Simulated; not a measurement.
# TaN: Si on a Ta site, part 2 of 3

Aim: put Si on a Ta site into a supercell of TaN, relax it, and see where its spin, its levels and any extra charge sit.

DFT PBE, scalar-relativistic, plane waves, PAW. The steps go on from the part before.

## (4) The neutral defect

File input.yaml:

```yaml
crystal:
  lattice:
    - [-4.572, 2.639645, 4.918]
    - [4.572, -2.639645, 4.918]
    - [4.572, 7.918936, -4.918]
  atoms:
    - { symbol: Si, position: [-0.0013160917, 0.0062653741, 0.0002709997], spin: 0.2 }
    - { symbol: Ta, position: [0.5243182236, 0.4835106046, 0.0003692394] }
    - { symbol: Ta, position: [0.3235799658, 0.846046004, 0.1762832889] }
    - { symbol: Ta, position: [0.811947127, 0.3470416266, 0.1680268675] }
    - { symbol: Ta, position: [0.6899729006, 0.6515712951, 0.333769234] }
    - { symbol: Ta, position: [0.1926414133, 0.1561282799, 0.3429860998] }
    - { symbol: Ta, position: [-0.0231552359, 0.5141612889, 0.4989881392] }
    - { symbol: Ta, position: [0.4782436338, 0.0155016086, 0.5017026704] }
    - { symbol: Ta, position: [0.3565574197, 0.3181744386, 0.667004036] }
    - { symbol: Ta, position: [0.8500622992, 0.8134631043, 0.6577630912] }
    - { symbol: Ta, position: [0.6442389704, 0.1793761838, 0.832709454] }
    - { symbol: Ta, position: [0.1477288074, 0.6701330056, 0.8245879219] }
    - { symbol: Ta, position: [0.2319173992, 0.2644764163, 0.0004293483] }
    - { symbol: Ta, position: [0.7402536564, 0.7748932927, 0.0004298507] }
    - { symbol: Ta, position: [0.59549834, 0.0566109295, 0.1612571603] }
    - { symbol: Ta, position: [0.0939108766, 0.5608471233, 0.1610341781] }
    - { symbol: Ta, position: [0.9010736062, 0.9366654954, 0.3257444213] }
    - { symbol: Ta, position: [0.3967136907, 0.431983999, 0.3260222649] }
    - { symbol: Ta, position: [0.2641406763, 0.7273134543, 0.499418043] }
    - { symbol: Ta, position: [0.7651631819, 0.2282589855, 0.5014011308] }
    - { symbol: Ta, position: [0.5756346923, 0.6112804382, 0.6749723631] }
    - { symbol: Ta, position: [0.0710538901, 0.1063219317, 0.6747529623] }
    - { symbol: Ta, position: [0.9331719589, 0.4001355751, 0.8396372865] }
    - { symbol: Ta, position: [0.4345813084, 0.89568056, 0.8394492895] }
    - { symbol: "N", position: [0.2769040118, 0.1213991978, 0.1547911296], spin: 0.2 }
    - { symbol: "N", position: [0.8094860312, 0.6421338295, 0.1651103617] }
    - { symbol: "N", position: [0.6136185713, 0.9442924051, 0.3372839813] }
    - { symbol: "N", position: [0.1069621598, 0.4438279547, 0.3316311968] }
    - { symbol: "N", position: [0.9749165858, 0.8133201664, 0.4965782359] }
    - { symbol: "N", position: [0.4787675454, 0.3171403282, 0.5042188772] }
    - { symbol: "N", position: [0.2766521106, 0.6073366617, 0.6634573001] }
    - { symbol: "N", position: [0.7756958341, 0.1124536468, 0.669093783] }
    - { symbol: "N", position: [0.6447624728, 0.4773991961, 0.835640394] }
    - { symbol: "N", position: [0.122435134, 0.9669764397, 0.8459469326], spin: 0.2 }
    - { symbol: "N", position: [0.9370791571, 0.2641699964, 0.000325583], spin: 0.2 }
    - { symbol: "N", position: [0.438771974, 0.7686024055, 0.0003921342] }
    - { symbol: "N", position: [0.3950774058, 0.5521293601, 0.1646480623] }
    - { symbol: "N", position: [0.9051748049, 0.0586239704, 0.1590087182], spin: 0.2 }
    - { symbol: "N", position: [0.6868202975, 0.3527375483, 0.3309726396] }
    - { symbol: "N", position: [0.1925913094, 0.8551464839, 0.3333767681] }
    - { symbol: "N", position: [0.0583100349, 0.2220043996, 0.5045265377] }
    - { symbol: "N", position: [0.5541728965, 0.717893665, 0.4962061164] }
    - { symbol: "N", position: [0.3561994571, 0.0221339764, 0.6697339354] }
    - { symbol: "N", position: [0.8596074477, 0.522136303, 0.6673704103] }
    - { symbol: "N", position: [0.7465527442, 0.8999187715, 0.8417633319], spin: 0.2 }
    - { symbol: "N", position: [0.230813803, 0.3878681513, 0.8361281165] }
    - { symbol: "N", position: [0.0364256601, 0.7366140083, 0.0004104481], spin: 0.2 }
    - { symbol: "N", position: [0.5228995757, 0.1896047466, 0.0003585845] }
magnetization:
  spin_polarized: true
basis:
  ecutwfc: 420
  fft_grid_basis: typed
kpoints:
  mp_grid: { grid: [2, 2, 2] }
hamiltonian:
  xc: pbe
  pseudopotentials: { kind: paw }
scf:
  occupations: { method: gaussian, width: 0.05 }
output:
  forces: true
  stress: false
  eigenvalues: true
  bader: true
  write_density: true
  volumetric_format: npy
  populations: true
```

The run is started by

```bash
dft run input.yaml --threads 8 --pin off --max-ram 16384MiB --backend cpu --events-out ev --progress --plain --runs-dir out
```

Standard output:

```text
Warning: RAYON_NUM_THREADS=8 ignored (pool sized by the plan → 8); use --threads N
Engine: dft, aarch64-unknown-linux-gnu
Pseudopotentials: kind: paw
Pseudopotential: Si, paw, valence charge 4, recommended cutoff 420 eV (normal), Si.paw
Pseudopotential: Ta, paw, valence charge 13, recommended cutoff 420 eV (normal), Ta.paw
Pseudopotential: N, paw, valence charge 5, recommended cutoff 420 eV (normal), N.paw
Functional definition: PBE
  parameter kappa = 0.804
  parameter beta = 0.06672455060314922
  exchange = pbe_x(kappa = kappa, mu = beta*pi^2/3)
  correlation = pbe_c(beta = beta)
Crystal: 48 atoms, lattice volume = 474.821 Å³
Basis set: ecut = 420 eV, 9315 PW (Γ), exchange–correlation on 100×100×144 points (8 copies of the dense FFT grid, shifted against one another)
Bands: 261, of which v1, the nominal top of the filled ones, is band 212 counted from 1 (211 counted from 0)
Symmetry: 1 space group operations
Space group: P1 (ITA 1), of the structure as read, at distance tolerance 7.8e-5 Å
Magnetic group: BNS 1.1 (UNI 1), of the structure as read, at distance tolerance 7.8e-5 Å
k-points: 8
Non-local potential: Si, projectors of the file, l = 0: 2, l = 1: 2, l = 2: 2
Non-local potential: Ta, projectors of the file, l = 0: 3, l = 1: 2, l = 2: 2, l = 3: 1
Non-local potential: N, projectors of the file, l = 0: 2, l = 1: 2, l = 2: 1
PAW form: soft (Blöchl's): semilocal exchange-correlation on the pseudo side does not see the compensation charge
PAW one-centre angular grid: Si, 110 points (default); XC on 64 Gauss nodes
PAW one-centre angular grid: Ta, 590 points (default); XC on 64 Gauss nodes
PAW one-centre angular grid: N, 110 points (default); XC on 64 Gauss nodes
Initial density: superposition of atomic densities (chi_scale 0.1, normalization cell, long waves kept (reshape's long-wave potential 0.23 eV rms))
Starting moments: Σ|m| = 1.4 μB on 7 of 48 sites
Initial wavefunctions: pseudopotential atomic-orbital guess
Functional: x = pbe(κ = 0.804, μ = 0.2195149727645171), c = pbe(β = 0.06672455060314922)
SCF iter   1: F=—  HF=-238302.312056 eV  |F-HF|=—  |Δ(HF+E_count)|=         —  Δρ=3.97e-2 (↑3.97e-2 ↓3.57e-2)  dr2=7.83e1  dr2_m=1.13e-1  M=0.057 μB ∫|m|=0.173 μB  β_m=0.30  ethr=3.10e-3  ⟨swp⟩=6.0  Hψ=15337  notcnv=0  defer=313
Mixer restart at iter 1: flushing history
preconditioner: auto → Kerker (q_TF=auto, 2.676 Å⁻¹)  [metal: Δε(μ)=0.017 eV  Ē_g=10.079 eV  σ=0.050 eV  W_gap=0.19  n_scr=154 (ndim 8)  ℏωp=26.3 eV  f_vac=0.000  D(μ)=16.22/eV (n_scr^D=116)]
spin=Collinear: Kerker preconditioning applied to the charge; magnetization (m = ρ↑ − ρ↓) channel mixes plain (no charge-response kernel on spin).
SCF iter   2: F=—  HF=-238300.447183 eV  |F-HF|=—  |Δ(HF+E_count)|=    1.86e0  Δρ=2.72e-2 (↑2.72e-2 ↓2.54e-2)  dr2=3.95e1  dr2_m=5.98e-2  M=0.068 μB ∫|m|=0.138 μB  β_m=0.61  ethr=3.10e-3  ⟨swp⟩=2.2  Hψ=5134  notcnv=0  defer=664
[... 3 lines left out ...]
spin=Collinear: Resta preconditioning applied to the charge; magnetization (m = ρ↑ − ρ↓) channel mixes plain (no charge-response kernel on spin).
[... 6 lines left out ...]
SCF iter  11: F=—  HF=-238309.666479 eV  |F-HF|=—  |Δ(HF+E_count)|=   1.92e-9  Δρ=3.76e-6 (↑3.76e-6 ↓3.73e-6)  dr2=4.79e-7  dr2_m=1.96e-10  M=0.000 μB ∫|m|=0.000 μB  β_m=0.87  ethr=9.77e-10  ⟨swp⟩=2.0  Hψ=5435  notcnv=0  defer=668
SCF iter  12: F=—  HF=-238309.666479 eV  |F-HF|=—  |Δ(HF+E_count)|=   4.47e-8  Δρ=2.20e-6 (↑2.15e-6 ↓2.20e-6)  dr2=1.65e-7  dr2_m=2.52e-11  M=-0.000 μB ∫|m|=0.000 μB  β_m=0.77  ethr=1.13e-10  ⟨swp⟩=2.0  Hψ=6084  notcnv=0  defer=668
SCF iter  13: F=-238309.666479 eV  HF=-238309.666479 eV  |F-HF|=1.92e-8  |Δ(HF+E_count)|=   1.23e-8  Δρ=7.09e-7 (↑7.04e-7 ↓7.09e-7)  dr2=2.47e-8  dr2_m=9.69e-13  M=0.000 μB ∫|m|=0.000 μB  ethr=2.36e-11  ⟨swp⟩=14.2  Hψ=18734  notcnv=0
SCF 1 converged in 13 iterations: F = -238309.666479 eV  dr2 = 2.47e-8
WARN: the starting moments were not kept: the SCF closed with an absolute magnetisation of 5.2e-6 μB, where they sum to 1.4 μB in size (7 sites). That is at most 0.1 of that sum. Measured as dr2_m measures the in/out step, that magnetisation stands 3.8e-13 eV from none, at or under the dr2_threshold of 1.0e-7 eV: it is no larger than a step whose dr2_m would equal this threshold. The system may hold no moment; this SCF shows only that its start led to no more than that. To try another start: raise the starting moments (crystal.atoms[].spin, magnetization.per_species, magnetization.initial_magnetization, or on a non-collinear deck that types none of these the spinor_matrix: blocks that start its atoms; where the total moment is fixed, keep their sum and leave initial_magnetization as it is; typed ones take the place of any that the run laid by itself, positive ones on a crystal's lanthanoids without a Hubbard term where scf.initial_density.shell_occupations: [] is typed) or, if the notice of its spin-set hold's release reads "site moments contracting" or "site moments show no strong build", lengthen the hold (scf.mixing.spin_hold: { on: { confirm: 4 } }). Each may lead to a state that holds a moment. A second SCF, from the converged charge density, with the starting moments and any scf.initial_density.shell_occupations laid on it anew, would have followed, and was not run: the deck does not ask for one (magnetization.retry_lost_moments is false, the default). To let it run, set magnetization.retry_lost_moments: true and run the deck again, where that key's refused combinations let it; where memory then withholds it, that run's warning says so.
SCF converged after 13 iterations
Magnetization: 0.0000 μB (211.5000 up, 211.5000 down)
Absolute magnetization: 0.0000 μB (∫|ρ↑−ρ↓|, with the PAW one-centre terms)
Spin contamination: 0.0000 ħ² per cell (⟨S²⟩ above its minimum at these occupations)
Per-site moments (μB) at R_I (Å): [(7.454191025183827e-8, 0.7891877499434238), (4.349556562239694e-8, 0.8744272983683781), (-1.5723150390014018e-7, 0.8693867987572123), (8.751077544185895e-8, 0.8828864889391497), (2.2829457220797212e-8, 0.883607748218565), (3.7381547457044625e-9, 0.8826421793250088), (-3.746265136066633e-8, 0.8916177151987402), (-3.901970945633912e-8, 0.8915701805712316), (1.1175823856766681e-8, 0.8836806079425719), (-1.3680583085973941e-8, 0.882705597810679), (7.954166592310421e-8, 0.8828948475626016), (-1.6835450145124377e-7, 0.8696172722830827), (1.0141127502964754e-7, 0.8769384130123508), (-3.808689956218969e-8, 0.8780705298196223), (2.979320293213028e-8, 0.8776752211676117), (8.433417273469423e-8, 0.8938294449913635), (9.224830695904009e-8, 0.8741966664629707), (4.7562076691922094e-8, 0.8732861460457525), (9.36819246753551e-8, 0.8700211961512816), (9.572566272988712e-8, 0.8698569694872756), (9.2461989324113e-8, 0.8741828373744147), (5.825636366215192e-8, 0.873185323215928), (7.480316270685661e-8, 0.8939293533787178), (3.9774623836940344e-8, 0.8777590700329663), (-9.654979703789018e-8, 0.8370103827931404), (-3.088812060214923e-9, 0.8784529958238995), (3.208465901485848e-8, 0.8693867987572123), (-1.0691600232628337e-8, 0.8732861460457525), (-1.1027869458423849e-8, 0.8832424257532755), (-1.4787143891959243e-8, 0.8834575299297948), (2.3723792415135547e-8, 0.8696246263855989), (-1.6156441328285533e-8, 0.873185323215928), (1.573517452721659e-9, 0.8785452076292155), (-9.822561516652811e-8, 0.8363972589335354), (-9.735905480743727e-8, 0.8016437260792798), (5.177119807962233e-8, 0.8840468455461713), (2.986291368901884e-9, 0.8736256766036509), (-1.0034106984382061e-7, 0.7898328734953923), (-6.061500752028595e-9, 0.8849443310567777), (3.931273955693771e-8, 0.8743503822101816), (-1.497548216676816e-8, 0.8698569694872756), (-1.800118830114032e-8, 0.8700211961512816), (-6.599831789545489e-9, 0.8848580436654382), (3.573060633004334e-8, 0.8745879950597928), (-9.693806160587291e-8, 0.7891877499434238), (6.36646795734309e-9, 0.8736941845598749), (-1.224550553057095e-7, 0.8183646043543972), (-6.6936471112265816e-9, 0.8744272983683781)]
Free energy (F): -238309.666479 eV
Harris-Foulkes:  -238309.666479 eV  (|F-HF|=1.92e-8)
Internal energy: -238309.644101 eV  (E = F + TS)
E sigma→0 (E₀):  -238309.655290 eV
Entropy (-TS):   -0.022378 eV (-0.466 meV/atom)
Fermi energy:    22.049445 eV
--- Per-component energies (eV) ---
  E_band       = -441.447397
  E_kinetic    = 11907.780216
  E_local      = -13915.696311  (includes V_loc(G=0)·N_el)
  E_nonlocal   = 1507.598580
  E_hartree    = 4939.056270
  E_xc         = -6615.737352
  E_vxc        = -6699.525390  (∫ρ·V_xc dr)
  E_paw        = -196737.819936  (= ΣΔE_a)
  E_vpaw       = -3119.723268  (= ΣTr[D̂ρ^β])
  E_aug_tail   = 0.006322  (compensation charges beyond the density's cutoff)
  E_ewald      = -39394.831889
  E_smearing   = -0.022378  (= −TS)
  E_closure    = 0.000000  (closes the sum)
  Σ components = -238309.666479   (vs F -238309.666479, Δ=0.00e0)
--- Forces (eV/Å), atoms counted from 1 ---
  atom   1  Si     0.00394348     0.00389195     0.02688981
  atom   2  Ta    -0.01276142     0.00592287     0.01060052
  atom   3  Ta     0.01721395    -0.01099256     0.00353449
  atom   4  Ta    -0.00281324    -0.01082712    -0.01388502
  atom   5  Ta    -0.00610706    -0.00361107     0.00440865
  atom   6  Ta     0.00677253     0.00302985     0.00411198
  atom   7  Ta    -0.00198954    -0.00013432     0.00599554
  atom   8  Ta     0.00861690     0.00231306     0.00414122
  atom   9  Ta    -0.00188637     0.00346614     0.00587459
  atom  10  Ta     0.00489683    -0.00847888    -0.00326781
  atom  11  Ta     0.00499071     0.00941811    -0.01240618
  atom  12  Ta     0.01291271    -0.01839649     0.00743555
  atom  13  Ta     0.00607863    -0.00905318    -0.00461685
  atom  14  Ta    -0.01864930     0.00329865    -0.02063510
  atom  15  Ta     0.00477337    -0.00739739     0.01252807
  atom  16  Ta    -0.01221578     0.01882933    -0.00809987
  atom  17  Ta    -0.01831323    -0.00958462    -0.00294330
  atom  18  Ta    -0.00244057    -0.00315873     0.00474185
  atom  19  Ta     0.00770144    -0.00037416    -0.00696996
  atom  20  Ta     0.00660832    -0.01179198    -0.00509049
  atom  21  Ta    -0.00199460     0.02540699     0.00207039
  atom  22  Ta     0.00246384     0.00385304     0.01083572
  atom  23  Ta    -0.02621600     0.00454674    -0.00817142
  atom  24  Ta     0.00935806     0.00382911     0.00932351
  atom  25  N     -0.01310197    -0.00900278    -0.02141948
  atom  26  N      0.00517983    -0.00850888    -0.00346911
  atom  27  N     -0.00273760     0.00171600     0.00592034
  atom  28  N      0.00055045     0.00173874    -0.00580357
  atom  29  N     -0.00045609    -0.00119999    -0.00200959
  atom  30  N     -0.00031416    -0.00336871    -0.00537835
  atom  31  N      0.00010465     0.00278577     0.00318139
  atom  32  N      0.00468348    -0.00086703    -0.00646443
  atom  33  N      0.01277091    -0.00125420    -0.00323049
  atom  34  N      0.00097243     0.02161502    -0.01981555
  atom  35  N      0.01655306    -0.00607304     0.01979474
  atom  36  N     -0.00714553     0.00436643     0.01531733
  atom  37  N     -0.00319076     0.00024658    -0.00196971
  atom  38  N      0.01049987    -0.00227191     0.00403710
  atom  39  N      0.00308613    -0.00010727    -0.00286770
  atom  40  N     -0.00445168    -0.00270762     0.00108013
  atom  41  N     -0.00217777     0.01074779     0.00697001
  atom  42  N     -0.00863921    -0.00121700     0.00223774
  atom  43  N      0.00430654    -0.00030453    -0.00203115
  atom  44  N      0.00210282     0.00639556     0.00412120
  atom  45  N      0.00742916    -0.01464901     0.00366139
  atom  46  N     -0.00438776     0.00336662    -0.00620017
  atom  47  N     -0.01182830     0.00311369    -0.00982279
  atom  48  N     -0.00071320     0.00147227    -0.00223072
  max |Σ_I F_I| component: 3.89e-5 eV/Å
--- Band table (eV; the first three rows and the last of 16) ---
[... 4 lines left out ...]
--- Löwdin populations: 48 sites ---
  site symbol       q [e]    m [muB]
     0     Si      2.8084     0.0000
     1     Ta     12.2463     0.0000
     2     Ta     12.1403    -0.0000
     3     Ta     12.2589     0.0000
     4     Ta     12.2621     0.0000
     5     Ta     12.2817     0.0000
     6     Ta     12.3147    -0.0000
     7     Ta     12.3145    -0.0000
     8     Ta     12.2619     0.0000
     9     Ta     12.2816    -0.0000
    10     Ta     12.2589     0.0000
    11     Ta     12.1401    -0.0000
    12     Ta     12.2927     0.0000
    13     Ta     12.2962    -0.0000
    14     Ta     12.3187     0.0000
    15     Ta     12.3221     0.0000
    16     Ta     12.2548     0.0000
    17     Ta     12.2512     0.0000
    18     Ta     12.2059     0.0000
    19     Ta     12.2059     0.0000
    20     Ta     12.2549     0.0000
    21     Ta     12.2514     0.0000
    22     Ta     12.3220     0.0000
    23     Ta     12.3189     0.0000
    24      N      5.7135    -0.0000
    25      N      5.6704    -0.0000
    26      N      5.6682     0.0000
    27      N      5.6637    -0.0000
    28      N      5.6764    -0.0000
    29      N      5.6765    -0.0000
    30      N      5.6683     0.0000
    31      N      5.6637    -0.0000
    32      N      5.6705     0.0000
    33      N      5.7138    -0.0000
    34      N      5.6770    -0.0000
    35      N      5.6815     0.0000
    36      N      5.6692     0.0000
    37      N      5.7091    -0.0000
    38      N      5.6844    -0.0000
    39      N      5.6682     0.0000
    40      N      5.6678    -0.0000
    41      N      5.6678    -0.0000
    42      N      5.6843    -0.0000
    43      N      5.6682     0.0000
    44      N      5.7094    -0.0000
    45      N      5.6693     0.0000
    46      N      5.7713    -0.0000
    47      N      5.6711    -0.0000
  spilling = 0.004143 (of n_electrons = 423.000000)
--- Bader charges: 48 sites ---
  site symbol  charge [e]  shift [e]    m [muB]
     0     Si      2.8177     0.0177     0.0000
     1     Ta      1.6778     0.0011     0.0000
     2     Ta      1.8365     0.0012     0.0000
     3     Ta      1.6406     0.0005     0.0000
     4     Ta      1.6390     0.0004     0.0000
     5     Ta      1.6031     0.0004     0.0000
     6     Ta      1.5508     0.0001     0.0000
     7     Ta      1.5511     0.0001     0.0000
     8     Ta      1.6392     0.0004     0.0000
     9     Ta      1.6035     0.0004     0.0000
    10     Ta      1.6404     0.0005     0.0000
    11     Ta      1.8368     0.0013     0.0000
    12     Ta      1.6652     0.0009     0.0000
    13     Ta      1.6386     0.0008     0.0000
    14     Ta      1.5154     0.0007     0.0000
    15     Ta      1.5137     0.0007     0.0000
    16     Ta      1.6465     0.0004     0.0000
    17     Ta      1.6603     0.0002     0.0000
    18     Ta      1.7419     0.0009     0.0000
    19     Ta      1.7419     0.0010     0.0000
    20     Ta      1.6463     0.0004     0.0000
    21     Ta      1.6600     0.0002     0.0000
    22     Ta      1.5139     0.0007     0.0000
    23     Ta      1.5150     0.0007     0.0000
    24      N     -1.7668     0.0032     0.0000
    25      N     -1.6605     0.0008     0.0000
    26      N     -1.6661     0.0008     0.0000
    27      N     -1.6456     0.0005     0.0000
    28      N     -1.6367     0.0003     0.0000
    29      N     -1.6368     0.0003     0.0000
    30      N     -1.6660     0.0008     0.0000
    31      N     -1.6455     0.0006     0.0000
    32      N     -1.6604     0.0008     0.0000
    33      N     -1.7677     0.0032     0.0000
    34      N     -1.7872     0.0023     0.0000
    35      N     -1.6436     0.0004     0.0000
    36      N     -1.6649     0.0007     0.0000
    37      N     -1.7929     0.0036     0.0000
    38      N     -1.6571     0.0002     0.0000
    39      N     -1.6532     0.0007     0.0000
    40      N     -1.6536     0.0005     0.0000
    41      N     -1.6536     0.0005     0.0000
    42      N     -1.6572     0.0003     0.0000
    43      N     -1.6532     0.0007     0.0000
    44      N     -1.7938     0.0036     0.0000
    45      N     -1.6649     0.0007     0.0000
    46      N     -1.8069     0.0038     0.0000
    47      N     -1.6608     0.0009     0.0000
  estimated error of the sums over rays = 1.0e-3 e
```

Wall time 2 min (8 threads of Arm Neoverse V2, shared host); peak memory 4.8 GiB.

Density of the defect cell less that of the perfect one in a lattice plane of the grid's cell (edges 7.22 and 7.22 Å, at 0.000 of the third edge), which holds Si and Ta and N.

Values in e/Å³, 12 rows by 12 columns:
```
-2.89 -0.84 -0.05 -0.03 -0.02 -0.13 -0.19  0.06  0.21  0.26  0.02 -1.29
 0.42  0.38  0.02 -0.03  0.05 -0.38 -1.20 -0.13  1.26  0.94  0.26 -0.04
 0.69  0.38 -0.03 -0.03  0.38  0.86 -0.27 -0.08  0.44  0.39 -0.88  0.10
-0.89 -1.13 -0.17 -0.04  0.10  0.44  0.07 -0.06 -0.58 -1.54 -0.75 -0.13
-0.24 -0.19 -0.03 -0.03 -0.07 -0.73 -1.29 -0.01  0.00 -0.08 -0.08 -0.10
-0.01  0.07  0.07  0.00 -0.11 -1.66  0.86  0.98  0.27  0.01 -0.02 -0.03
-0.21  0.06  0.17  0.09 -0.05 -0.45  0.84  1.58  0.21  0.05 -0.01 -0.15
-1.35 -0.13  1.21  0.59 -0.32 -0.06  0.03 -0.08  0.04  0.04  0.05 -0.58
-0.30  0.00  0.85  0.32 -1.20  0.05 -0.24 -1.02 -0.20  0.00  0.46  0.92
 0.20 -0.02 -0.08 -1.06 -0.68  0.32  0.79 -0.26 -0.12 -0.03  0.15  0.63
-2.93 -1.29 -0.10 -0.09 -0.06  0.09  0.39  0.11  0.00 -0.02 -0.04 -0.82
-3.08 -3.09 -0.10 -0.02 -0.03 -0.02  0.02  0.08  0.07  0.01 -0.06 -3.08
```
Columns run along the first of these edges and rows up along the second, over one cell in 12 and 12 even steps from the bottom left corner. Atoms in the plane (fractional): Si at (1.00, 0.01), Ta at (0.52, 0.48), Ta at (0.23, 0.26), Ta at (0.74, 0.77), N at (0.94, 0.26), N at (0.44, 0.77), N at (0.04, 0.74), N at (0.52, 0.19).

(Part 2 of 3 ends here.)
